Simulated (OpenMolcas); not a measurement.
**Au⁶⁺ among point charges: CASSCF and CASPT2 levels and susceptibility**

Aim: the splitting of the states of Au⁶⁺ in the field of 6 point charges, its lowest levels with spin-orbit coupling and its magnetic susceptibility.

The numbers are computed with OpenMolcas 26.06 (state-averaged CASSCF and CASPT2, spin-orbit coupling by RASSI with atomic mean-field integrals), except any that are marked as measured or tabulated.

## (1) The system

| Property | Result |
| --- | --- |
| Species | Au⁶⁺ (gold, Z = 79, 73 electrons) |
| Basis | ANO-RCC-VDZP [7s6p4d2f], 59 functions |
| Scalar Hamiltonian | DKH2, point nucleus |
| Inactive shells | 1s 2s 2p 3s 3p 3d 4s 4p 4d 4f 5s 5p |
| Active space | 5 electrons in 5 orbitals (5d) |
| Some configurations of this space | 5d⁵ |
| Orbitals | optimised for each spin and parity, averaged over all roots |

The outer shells:

5d5
```
5d [↑ ][↑ ][↑ ][↑ ][↑ ]
```

The ion sits among 6 point charges of -0.85 e arranged as a trigonal antiprism (D3d), 2.02 Å from the ion, with a polar angle of 60.8° against the regular 54.74°.

The work runs as a chain of OpenMolcas steps in one folder; each step below is one input file. Labels, J, g values, rates, χT and fits are worked out afterwards by a script from the matrices that RASSI stores. The input lists half of the charges; inversion (Group=XYZ) makes the rest.

## (2) One- and two-electron integrals

a.inp

```
&GATEWAY
Coord
1

Au 0.0 0.0 0.0
Basis=ANO-RCC-VDZP
Group=XYZ
NoMove
AngMom=0.0 0.0 0.0
AMFI
XField
3 Angstrom 0
0.000000 1.762554 0.986814 -0.850000
1.526417 -0.881277 0.986814 -0.850000
1.526417 0.881277 -0.986814 -0.850000
&SEWARD
```

Launch:

```bash
OMP_NUM_THREADS=1 MOLCAS_MEM=1689 MOLCAS_PROJECT=a pymolcas a.inp > a.log
```

The log of the run:

```text
Basis set label: AU.ANO-RCC...7S6P4D2F.

      Electronic valence basis set:
      ------------------
      Associated Effective Charge  79.000000 au
      Associated Actual Charge     79.000000 au
      Nuclear Model: Point charge

      Shell  nPrim  nBasis  Cartesian Spherical Contaminant
         s      24       7        X
         p      21       6        X
         d      15       4                 X
         f      11       2                 X
                  Relativistic Douglas-Kroll-Hess integrals:
                    - DKH order of Hamiltonian: 2
                    - DKH order of Properties : 0
                  Atomic mean-field integrals
```

## (3) CASSCF: sextets of even parity, 1 root

a.inp

```
&RASSCF
FileOrb=start.orb
Symmetry=1
Spin=6
nActEl=5 0 0
Inactive=15 19
Ras2=5 0
CIRoot=1 1 1
SDav=1
CIMx=300
Iter=120 100
PrWF=0.3
OrbListing=Nothing
MaxOrb=0
>>> COPY $Project.JobIph JOB001
```

start.orb holds the contracted functions of the basis, ordered by shell, or the orbitals of the step before.

The log of the run:

```text
Wave function specifications:
      -----------------------------

      Number of closed shell electrons          68
      Number of electrons in active shells       5
      Max number of holes in RAS1 space          0
      Max nr of electrons in RAS3 space          0
      Number of inactive orbitals               34
      Number of active orbitals                  5
      Number of secondary orbitals              20
      Spin quantum number                      2.5
      State symmetry                             1
Orbital specifications:
      -----------------------

      Symmetry species                           1   2
                                                ag  au
      Frozen orbitals                            0   0
      Inactive orbitals                         15  19
      Active orbitals                            5   0
      RAS1 orbitals                              0   0
      RAS2 orbitals                              5   0
      RAS3 orbitals                              0   0
      Secondary orbitals                         7  13
      Deleted orbitals                           0   0
      Number of basis functions                 27  32
      Number of CSFs                             1
      Number of root(s) required                 1
      Iter CI   SX   CI       RASSCF       Energy    max ROT     max BLB   max BLB  Level Ln srch  Step   QN
          iter iter root      energy       change     param      element    value   shift minimum  type update
 Nr of preliminary CI iterations:   1
      Total energies have been shifted. Add               -18000.00 au
        1   1    8    1  -991.95886375    0.00E+00   2.27E-01*  20  27 1  6.37E-01*  0.00   0.00    SX    NO
        2   1    7    1  -992.93117521   -9.72E-01*  3.80E-02   13  29 2 -1.27E-01*  0.00   0.00    SX    NO
        3   1    6    1  -992.95954873   -2.84E-02*  9.97E-04    9  25 2  1.24E-02*  0.00   0.00    SX    NO
        4   1    6    1  -992.95962863   -7.99E-05*  2.08E-04   19  25 2  1.70E-03*  0.00   0.00    SX    NO
        5   1    5    1  -992.95963054   -1.91E-06*  7.70E-05   13  29 2  3.53E-04*  0.00   0.80    QN   YES
        6   1    3    1  -992.95963070   -1.63E-07*  1.82E-06   19  22 2 -1.36E-05   0.00   1.01    QN   YES
        7   1    2    1  -992.95963070   -1.71E-10   2.08E-07   19  22 2 -1.48E-06   0.00   1.06    QN   YES
      Convergence after  7 iterations
        8   1    2    1  -992.95963070    4.37E-11   2.08E-07   15  22 1  3.44E-08   0.00   1.06    QN   YES
      Natural orbitals and occupation numbers for root  1
      sym 1:   1.000000   1.000000   1.000000   1.000000   1.000000
::    RASSCF root number  1 Total energy: -18992.95963070
```

## (4) CASSCF: quartets of even parity, 24 roots

a.inp

```
&RASSCF
FileOrb=start.orb
Symmetry=1
Spin=4
nActEl=5 0 0
Inactive=15 19
Ras2=5 0
CIRoot=24 24 1
SDav=24
CIMx=300
Iter=120 100
PrWF=0.3
OrbListing=Nothing
MaxOrb=0
>>> COPY $Project.JobIph JOB002
```

Launch:

```bash
OMP_NUM_THREADS=1 MOLCAS_MEM=1689 MOLCAS_PROJECT=a pymolcas a.inp > a.log
```

The log of the run, shortened:

```text
[...]
      Number of active orbitals                  5
[...]
      Spin quantum number                      1.5
[...]
      Active orbitals                            5   0
[...]
      Number of CSFs                            24
      Number of root(s) required                24
[...]
      Convergence after  7 iterations
[...]
      Natural orbitals and occupation numbers for root  1
      sym 1:   1.298329   1.298334   1.000000   0.701671   0.701665
      Natural orbitals and occupation numbers for root  2
      sym 1:   1.124886   1.004974   1.443051   0.875114   0.551976
      Natural orbitals and occupation numbers for root  3
      sym 1:   1.140126   0.999496   1.441416   0.559558   0.859404
::    RASSCF root number  1 Total energy: -18992.81730146
::    RASSCF root number  2 Total energy: -18992.81715904
::    RASSCF root number  3 Total energy: -18992.81715904
[...]
::    RASSCF root number 21 Total energy: -18992.71610755
::    RASSCF root number 22 Total energy: -18992.71530569
::    RASSCF root number 23 Total energy: -18992.71326966
::    RASSCF root number 24 Total energy: -18992.71326965
```

## (5) CASSCF: doublets of even parity, 75 roots

a.inp

```
&RASSCF
FileOrb=start.orb
Symmetry=1
Spin=2
nActEl=5 0 0
Inactive=15 19
Ras2=5 0
CIRoot=75 75 1
SDav=75
CIMx=300
Iter=120 100
PrWF=0.3
OrbListing=Nothing
MaxOrb=0
>>> COPY $Project.JobIph JOB003
```

The log of the run, shortened:

```text
[...]
      Number of active orbitals                  5
[...]
      Spin quantum number                      0.5
[...]
      Active orbitals                            5   0
[...]
      Number of CSFs                            75
      Number of root(s) required                75
[...]
      Convergence after  6 iterations
[...]
      Natural orbitals and occupation numbers for root  1
      sym 1:   1.430312   1.430312   1.015446   0.561965   0.561965
      Natural orbitals and occupation numbers for root  2
      sym 1:   1.033379   1.357826   1.404431   0.615923   0.588440
      Natural orbitals and occupation numbers for root  3
      sym 1:   1.396753   1.367367   1.031138   0.607621   0.597121
::    RASSCF root number  1 Total energy: -18992.75417795
::    RASSCF root number  2 Total energy: -18992.75366942
::    RASSCF root number  3 Total energy: -18992.75366942
[...]
::    RASSCF root number 27 Total energy: -18992.70714488
::    RASSCF root number 28 Total energy: -18992.70692018
::    RASSCF root number 29 Total energy: -18992.70427226
::    RASSCF root number 30 Total energy: -18992.70427225
```

## (6) State interaction with spin-orbit coupling

a.inp

```
&RASSI
NrOfJobIphs=3 1 24 75
1
1 2 3 4 5 6 7 8 9 10 11 12 13 14 15 16 17 18 19 20 21 22 23 24
1 2 3 4 5 6 7 8 9 10 11 12 13 14 15 16 17 18 19 20 21 22 23 24 25 26 27
28 29 30 31 32 33 34 35 36 37 38 39 40 41 42 43 44 45 46 47 48 49 50 51
52 53 54 55 56 57 58 59 60 61 62 63 64 65 66 67 68 69 70 71 72 73 74 75
IphNames
JOB001
JOB002
JOB003
EJob
SpinOrbit
DIPRint=1.0
SOCoupling=1000.0
Subsets=2
Property=9
'ANGMOM' 1 'ANGMOM' 2 'ANGMOM' 3 'MLTPL  1' 1 'MLTPL  1' 2 'MLTPL  1' 3
'AMFI' 1 'AMFI' 2 'AMFI' 3
SOProperty=3
'ANGMOM' 1 'ANGMOM' 2 'ANGMOM' 3
```

The log of the run:

```text
SPIN-FREE ENERGIES:
  (Shifted by EMIN (a.u.) =     -18992.9596306981)

 SF State       Relative EMIN(au)   Rel lowest level(eV)    D:o, cm**(-1)      L_eff

     1             0.0000000000        0.0000000000              0.0000         0.0
     2             0.1423292336        3.8729757500          31237.6561         3.8
     3             0.1424716560        3.8768512598          31268.9142         3.8
     4             0.1424716599        3.8768513676          31268.9150         3.8
     5             0.1451275952        3.9491230488          31851.8255         4.0
     6             0.1451275959        3.9491230663          31851.8256         4.0
     7             0.1452999091        3.9538119477          31889.6440         4.0
     8             0.1459438449        3.9713343343          32030.9716         4.0
     9             0.1459438461        3.9713343661          32030.9718         4.0
    10             0.1461533634        3.9770356220          32076.9555         4.0
    11             0.1694784800        4.6117443792          37196.2269         1.7
    12             0.1694784818        4.6117444288          37196.2273         1.7
    13             0.1746547410        4.7525976164          38332.2849         1.5
    14             0.1769440775        4.8148936364          38834.7362         2.1
    15             0.1769440809        4.8148937299          38834.7369         2.1
    16             0.1776666741        4.8345564918          38993.3278         2.0
    17             0.1835007864        4.9933107739          40273.7674         1.8
    18             0.1835007874        4.9933108031          40273.7677         1.8
    26             0.2054527451        5.5906540021          45091.6655         5.8
    27             0.2059612733        5.6044917588          45203.2745         5.9
    28             0.2059612752        5.6044918109          45203.2749         5.9
    29             0.2072737256        5.6402054047          45491.3245         5.9
    30             0.2076953762        5.6516791033          45583.8661         5.9
    31             0.2076953784        5.6516791644          45583.8666         5.9
    32             0.2083660040        5.6699278147          45731.0519         5.9
    33             0.2084205129        5.6714110793          45743.0152         5.9
    34             0.2084205141        5.6714111119          45743.0155         5.9
    35             0.2091692186        5.6917843974          45907.3371         6.0
    36             0.2092794591        5.6947841944          45931.5321         6.0
    37             0.2092794591        5.6947841944          45931.5321         6.0
    38             0.2098942202        5.7115126960          46066.4566         6.0
    39             0.2313307676        6.2948308691          50771.2350         2.8
    40             0.2317407132        6.3059860570          50861.2076         2.8
    41             0.2317407190        6.3059862124          50861.2089         2.8
    42             0.2364401649        6.4338646514          51892.6180         2.4
    43             0.2364401660        6.4338646810          51892.6183         2.4
    19             0.2418926145        6.5822333639          53089.2924         3.0
    44             0.2426419041        6.6026225715          53253.7425         3.2
    20             0.2432133105        6.6181713324          53379.1517         3.0
    21             0.2432133116        6.6181713614          53379.1519         3.0
Eigenvalues of complex Hamiltonian:
   -----------------------------------
  (Shifted by EMIN (a.u.) =     -18992.9596306981)

 SO State       Relative EMIN(au)   Rel lowest level(eV)    D:o, cm**(-1)     J-value

     1            -0.0349875134        0.0000000000              0.0000         2.4
     2            -0.0349875134        0.0000000000              0.0000         2.4
     3            -0.0343860445        0.0163668008            132.0072         2.1
     4            -0.0343860445        0.0163668008            132.0072         2.1
     5            -0.0337061664        0.0348672261            281.2231         1.2
     6            -0.0337061664        0.0348672261            281.2231         1.2
     7             0.0597337759        2.5774975881          20788.9200         2.4
     8             0.0597337759        2.5774975881          20788.9200         2.4
     9             0.0669551534        2.7740012793          22373.8292         2.1
    10             0.0669551534        2.7740012793          22373.8292         2.1
    11             0.0719479323        2.9098617160          23469.6175         1.4
    12             0.0719479323        2.9098617160          23469.6175         1.4
    13             0.1010067045        3.7005911895          29847.2808         3.2
    14             0.1010067045        3.7005911895          29847.2808         3.2
    15             0.1034297227        3.7665248732          30379.0719         3.2
    16             0.1034297227        3.7665248732          30379.0719         3.2
    17             0.1065864743        3.8524244616          31071.8988         2.7
    18             0.1065864743        3.8524244616          31071.8988         2.7
    19             0.1072234999        3.8697588106          31211.7097         3.0
    20             0.1072234999        3.8697588106          31211.7097         3.0
    21             0.1093817443        3.9284876338          31685.3896         1.8
    22             0.1093817443        3.9284876338          31685.3896         1.8
    23             0.1103338610        3.9543960484          31894.3551         3.3
    24             0.1103338610        3.9543960484          31894.3551         3.3
    25             0.1125505962        4.0147164854          32380.8722         4.5
    26             0.1125505962        4.0147164854          32380.8722         4.5
    27             0.1138798323        4.0508868411          32672.6058         4.6
    28             0.1138798323        4.0508868411          32672.6058         4.6
    29             0.1144666267        4.0668543303          32801.3923         4.4
    30             0.1144666267        4.0668543303          32801.3923         4.4
    31             0.1146526957        4.0719175277          32842.2297         4.0
    32             0.1146526957        4.0719175277          32842.2297         4.0
    33             0.1152272420        4.0875517276          32968.3281         3.1
    34             0.1152272420        4.0875517276          32968.3281         3.1
    35             0.1166746469        4.1269376217          33285.9967         2.8
    36             0.1166746469        4.1269376217          33285.9967         2.8
    37             0.1198285978        4.2127609974          33978.2089         4.2
    38             0.1198285978        4.2127609974          33978.2089         4.2
    39             0.1204983012        4.2309845547          34125.1918         2.8
    40             0.1204983012        4.2309845547          34125.1918         2.8
    41             0.1209374482        4.2429343554          34221.5735         3.3
Weights of the five most important spin-orbit-free states for each spin-orbit state.

 SO State  Total energy (au)           Spin-free states, spin, and weights
 -------------------------------------------------------------------------------------------------------
    1        -0.034988       1 2.5  0.7807   13 1.5  0.0854   11 1.5  0.0340   12 1.5  0.0340    2 1.5  0.0143
    2        -0.034988       1 2.5  0.7807   13 1.5  0.0854   11 1.5  0.0340   12 1.5  0.0340    2 1.5  0.0143
    3        -0.034386       1 2.5  0.7914   13 1.5  0.0589   12 1.5  0.0334   11 1.5  0.0334   17 1.5  0.0115
    4        -0.034386       1 2.5  0.7914   13 1.5  0.0589   12 1.5  0.0334   11 1.5  0.0334   17 1.5  0.0115
    5        -0.033706       1 2.5  0.8011   11 1.5  0.0367   12 1.5  0.0367   18 1.5  0.0366   17 1.5  0.0366
    6        -0.033706       1 2.5  0.8011   11 1.5  0.0367   12 1.5  0.0367   18 1.5  0.0366   17 1.5  0.0366
    7         0.059734       1 2.5  0.0968   39 0.5  0.0772   47 0.5  0.0732   41 0.5  0.0708   40 0.5  0.0708
    8         0.059734       1 2.5  0.0968   39 0.5  0.0772   47 0.5  0.0732   41 0.5  0.0708   40 0.5  0.0708
    9         0.066955       2 1.5  0.0835    1 2.5  0.0834    7 1.5  0.0617   42 0.5  0.0578   43 0.5  0.0578
   10         0.066955       2 1.5  0.0835    1 2.5  0.0834    7 1.5  0.0617   42 0.5  0.0578   43 0.5  0.0578
   11         0.071948      44 0.5  0.0739    1 2.5  0.0733   48 0.5  0.0519    8 1.5  0.0467    9 1.5  0.0467
   12         0.071948      44 0.5  0.0739    1 2.5  0.0733   48 0.5  0.0519    8 1.5  0.0467    9 1.5  0.0467
```

These steps took 23 s in all on 1 thread of Arm Neoverse V1, shared host.

Spin-free states, with their symmetry labels:

```csv
state,degeneracy,E (cm-1),free-ion L (%)
6A1,1,0,S (100)
4A2,1,31238,G (90)
4E,2,31269,G (90)
4E,2,31852,G (99)
4A1,1,31890,G (99)
4E,2,32031,G (99)
4A1,1,32077,G (100)
4E,2,37196,P (60)
4A2,1,38332,P (90)
4E,2,38835,D (96)
4A1,1,38993,D (98)
4E,2,40274,D (67)
2A1,1,45092,I (89)
2E,2,45203,I (90)
2A2,1,45491,I (93)
2E,2,45584,I (95)
2A2,1,45731,I (96)
2E,2,45743,I (96)
2A1,1,45907,I (98)
2E,2,45932,I (99)
2A1,1,46066,I (100)
2A1,1,50771,D (61)
2E,2,50861,D (62)
2E,2,51893,D (83)
```

With spin-orbit coupling:

| E (cm-1) | Degeneracy | Label | 2S+1 | g |
| --- | --- | --- | --- | --- |
| 0.0 | 2 | E1/2 | 6 | 1.62 5.55 5.55 |
| 132.0 | 2 | E3/2 | 6 | 0.00 0.00 5.71 |
| 281.2 | 2 | E1/2 | 6 | 0.14 0.14 9.26 |
| 20789 | 2 | E1/2 | 4 | 0.29 2.92 2.92 |
| 22374 | 2 | E3/2 | 4 | 0.00 0.00 2.92 |
| 23470 | 2 | E1/2 | 4 | 0.22 0.22 4.42 |
| 29847 | 2 | E1/2 | 4 | 1.10 4.17 4.17 |
| 30379 | 2 | E3/2 | 4 | 0.00 0.00 3.22 |
| 31072 | 2 | E1/2 | 4 | 0.42 0.42 4.95 |
| 31212 | 2 | E1/2 | 4 | 3.13 3.14 3.14 |
| 31685 | 2 | E1/2 | 4 | 0.08 0.08 6.59 |
| 31894 | 2 | E3/2 | 4 | 0.00 0.00 7.17 |
| 32381 | 2 | E1/2 | 4 | 3.46 3.76 3.76 |
| 32673 | 2 | E3/2 | 4 | 0.00 0.00 4.31 |
| 32801 | 2 | E1/2 | 4 | 1.39 4.09 4.09 |
| 32842 | 2 | E1/2 | 4 | 4.03 4.03 4.31 |
| 32968 | 2 | E1/2 | 4 | 1.58 1.58 9.27 |
| 33286 | 2 | E3/2 | 4 | 0.00 0.00 4.24 |
| 33978 | 2 | E1/2 | 4 | 0.29 4.32 4.32 |
| 34125 | 2 | E1/2 | 4 | 1.33 1.33 1.48 |
| 34222 | 2 | E3/2 | 4 | 0.00 0.00 4.44 |
| 34883 | 2 | E1/2 | 4 | 2.44 3.10 3.10 |
| 34988 | 2 | E3/2 | 4 | 0.00 0.00 2.24 |
| 35201 | 2 | E1/2 | 4 | 1.85 1.85 6.50 |

The table of states holds 24 of 67 computed; the rest, higher up, is left out. Principal g values are given for doublets only; a zero marks a field direction without first-order Zeeman splitting.

Powder χT (cm³ K/mol): 2.05 at 2 K, 2.11 at 5 K, 2.20 at 10 K, 2.40 at 20 K, 2.93 at 50 K, 3.45 at 100 K, 3.67 at 150 K, 3.78 at 200 K, 3.83 at 250 K, 3.87 at 300 K.

Orbitals of the lowest block (energies include the constant potential of the surroundings):

| shell | space | energy (hartree) | mean occupation | ⟨r²⟩ (bohr²) |
| --- | --- | --- | --- | --- |
| 1s | inactive | -2977.9263 | 2.000 | 0.000362 |
| 2s | inactive | -533.0469 | 2.000 | 0.00591 |
| 2p | inactive | -463.5610 | 6.000 | 0.00497 |
| 3s | inactive | -129.8309 | 2.000 | 0.0385 |
| 3p | inactive | -109.2012 | 6.000 | 0.0394 |
| 3d | inactive | -85.9877 | 10.000 | 0.0329 |
| 4s | inactive | -31.0404 | 2.000 | 0.187 |
| 4p | inactive | -24.1166 | 6.000 | 0.212 |
| 4d | inactive | -15.3966 | 10.000 | 0.242 |
| 4f | inactive | -5.7354 | 14.000 | 0.293 |
| 5s | inactive | -6.5164 | 2.000 | 0.974 |
| 5p | inactive | -4.4958 | 6.000 | 1.22 |
| 5d | RAS2 |  | 5.000 | 1.90 |

[end of part 1 of 2]
